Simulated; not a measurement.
# Ionisation energy and size from Sc⁺ to Zn⁺

How do ionisation energy and radius run along this set of elements? Each needs two runs, the species and its ion; the difference of their energies is the Δ-SCF value.

Method: scalar-relativistic Kohn-Sham, r2SCAN, spin-polarised, spherical densities, finite nucleus; open shells are filled with parallel spins first. Code: a radial shooting solver on a logarithmic mesh, Libxc functionals.

### Step 1. Starting point

| Item | Value |
| --- | --- |
| species | Sc⁺, Ti⁺, V⁺, Cr⁺, Mn⁺, Fe⁺, Co⁺, Ni⁺, Cu⁺, Zn⁺ |
| runs | 20, each species and its next ion |

### Step 2. Sc⁺, [Ar] 3d1 4s1

The run's settings:

```text
Z 21
configuration [Ar] 3d1 4s1
relativity scalar-relativistic
functional r2scan,r2scan
spin polarised
nucleus finite rms 3.5459 fm
c 137.035999084
```

### Step 3. Sc²⁺, [Ar] 3d1

Changes since step 2:

```diff
@@ -1,3 +1,3 @@
 Z 21
-configuration [Ar] 3d1 4s1
+configuration [Ar] 3d1
 relativity scalar-relativistic
```

### Step 4. Ti⁺, [Ar] 3d2 4s1

The run's settings:

```text
Z 22
configuration [Ar] 3d2 4s1
relativity scalar-relativistic
functional r2scan,r2scan
spin polarised
nucleus finite rms 3.5921 fm
c 137.035999084
```

### Step 5. Ti²⁺, [Ar] 3d2

Changes since step 4:

```diff
@@ -1,3 +1,3 @@
 Z 22
-configuration [Ar] 3d2 4s1
+configuration [Ar] 3d2
 relativity scalar-relativistic
```

### Step 6. V⁺, [Ar] 3d4

The run's settings:

```text
Z 23
configuration [Ar] 3d4
relativity scalar-relativistic
functional r2scan,r2scan
spin polarised
nucleus finite rms 3.6002 fm
c 137.035999084
```

### Step 7. V²⁺, [Ar] 3d3

Changes since step 6:

```diff
@@ -1,3 +1,3 @@
 Z 23
-configuration [Ar] 3d4
+configuration [Ar] 3d3
 relativity scalar-relativistic
```

### Step 8. Cr⁺, [Ar] 3d5

The run's settings:

```text
Z 24
configuration [Ar] 3d5
relativity scalar-relativistic
functional r2scan,r2scan
spin polarised
nucleus finite rms 3.6452 fm
c 137.035999084
```

### Step 9. Cr²⁺, [Ar] 3d4

Changes since step 8:

```diff
@@ -1,3 +1,3 @@
 Z 24
-configuration [Ar] 3d5
+configuration [Ar] 3d4
 relativity scalar-relativistic
```

### Step 10. Mn⁺, [Ar] 3d5 4s1

The run's settings:

```text
Z 25
configuration [Ar] 3d5 4s1
relativity scalar-relativistic
functional r2scan,r2scan
spin polarised
nucleus finite rms 3.7057 fm
c 137.035999084
```

### Step 11. Mn²⁺, [Ar] 3d5

Changes since step 10:

```diff
@@ -1,3 +1,3 @@
 Z 25
-configuration [Ar] 3d5 4s1
+configuration [Ar] 3d5
 relativity scalar-relativistic
```

### Step 12. Fe⁺, [Ar] 3d6 4s1

The run's settings:

```text
Z 26
configuration [Ar] 3d6 4s1
relativity scalar-relativistic
functional r2scan,r2scan
spin polarised
nucleus finite rms 3.7377 fm
c 137.035999084
```

### Step 13. Fe²⁺, [Ar] 3d6

Changes since step 12:

```diff
@@ -1,3 +1,3 @@
 Z 26
-configuration [Ar] 3d6 4s1
+configuration [Ar] 3d6
 relativity scalar-relativistic
```

### Step 14. Co⁺, [Ar] 3d8

The run's settings:

```text
Z 27
configuration [Ar] 3d8
relativity scalar-relativistic
functional r2scan,r2scan
spin polarised
nucleus finite rms 3.7875 fm
c 137.035999084
```

### Step 15. Co²⁺, [Ar] 3d7

Changes since step 14:

```diff
@@ -1,3 +1,3 @@
 Z 27
-configuration [Ar] 3d8
+configuration [Ar] 3d7
 relativity scalar-relativistic
```

### Step 16. Ni⁺, [Ar] 3d9

The run's settings:

```text
Z 28
configuration [Ar] 3d9
relativity scalar-relativistic
functional r2scan,r2scan
spin polarised
nucleus finite rms 3.7757 fm
c 137.035999084
```

### Step 17. Ni²⁺, [Ar] 3d8

Changes since step 16:

```diff
@@ -1,3 +1,3 @@
 Z 28
-configuration [Ar] 3d9
+configuration [Ar] 3d8
 relativity scalar-relativistic
```

### Step 18. Cu⁺, [Ar] 3d10

The run's settings:

```text
Z 29
configuration [Ar] 3d10
relativity scalar-relativistic
functional r2scan,r2scan
spin polarised
nucleus finite rms 3.8823 fm
c 137.035999084
```

### Step 19. Cu²⁺, [Ar] 3d9

Changes since step 18:

```diff
@@ -1,3 +1,3 @@
 Z 29
-configuration [Ar] 3d10
+configuration [Ar] 3d9
 relativity scalar-relativistic
```

### Step 20. Zn⁺, [Ar] 3d10 4s1

The run's settings:

```text
Z 30
configuration [Ar] 3d10 4s1
relativity scalar-relativistic
functional r2scan,r2scan
spin polarised
nucleus finite rms 3.9283 fm
c 137.035999084
```

### Step 21. Zn²⁺, [Ar] 3d10

Changes since step 20:

```diff
@@ -1,3 +1,3 @@
 Z 30
-configuration [Ar] 3d10 4s1
+configuration [Ar] 3d10
 relativity scalar-relativistic
```

Before running it: what results should come out? Wanted: for each run, species; configuration; Δ-SCF; NIST; −ε(HOMO); its level; widest level; its <r>.

**Answer**, as computed:

| species | configuration | Δ-SCF (eV) | NIST (eV) | −ε(HOMO) (eV) | its level | widest level | its <r> (bohr) |
| --- | --- | --- | --- | --- | --- | --- | --- |
| Sc⁺ | [Ar] 3d1 4s1 | 12.970 | 12.800 (exp.) | 10.226 | 3d | 4s | 3.33 |
| Ti⁺ | [Ar] 3d2 4s1 | 13.917 | 13.576 (exp.) | 11.163 | 4s | 4s | 3.13 |
| V⁺ | [Ar] 3d4 | 15.798 | 14.63 (exp.) | 9.834 | 3d | 3d | 1.50 |
| Cr⁺ | [Ar] 3d5 | 17.376 | 16.486 (exp.) | 10.999 | 3d | 3d | 1.37 |
| Mn⁺ | [Ar] 3d5 4s1 | 16.156 | 15.640 (exp.) | 12.895 | 4s | 4s | 2.73 |
| Fe⁺ | [Ar] 3d6 4s1 | 16.709 | 16.199 (exp.) | 12.432 | 3d | 4s | 2.64 |
| Co⁺ | [Ar] 3d8 | 17.470 | 17.084 (exp.) | 10.822 | 3d | 3d | 1.17 |
| Ni⁺ | [Ar] 3d9 | 19.293 | 18.169 (exp.) | 12.252 | 3d | 3d | 1.08 |
| Cu⁺ | [Ar] 3d10 | 21.032 | 20.292 (exp.) | 13.631 | 3d | 3d | 1.01 |
| Zn⁺ | [Ar] 3d10 4s1 | 18.543 | 17.964 (exp.) | 14.872 | 4s | 4s | 2.39 |

In words: Reference values: NIST Atomic Spectra Database (exp. measured, semi-emp. semi-empirical, theory a theoretical value adopted there). By these runs, which need not match the measured order, Cu⁺ holds its electron most tightly (21.032 eV) and Sc⁺ least (12.970 eV); the widest outer orbital is the 4s of Sc⁺. Against the measured or semi-empirical entries the Δ-SCF values err by +3.9 % on average (signed), at worst +8.0 % (V⁺). For Sc⁺, Fe⁺ the highest level isn't the widest one, so −ε(HOMO) and <r> belong to different orbitals, and Δ-SCF follows the ion's typed configuration. Open shells are spherical and high-spin; term and fine-structure splittings are not resolved.

**Sources of the measured values.**

From NIST Atomic Spectra Database: ionisation energy of Sc⁺ 12.7998 eV; ionisation energy of Ti⁺ 13.5755 ± 0.0025 eV; ionisation energy of V⁺ 14.634 ± 0.007 eV; ionisation energy of Cr⁺ 16.4863 eV; ionisation energy of Mn⁺ 15.64 eV; ionisation energy of Fe⁺ 16.1992 eV; ionisation energy of Co⁺ 17.0844 eV; ionisation energy of Ni⁺ 18.1688 eV.

Timing: 20 timed runs behind this took 0.12 to 0.18 s of wall time each (median 0.15 s), on one thread (processor not recorded).
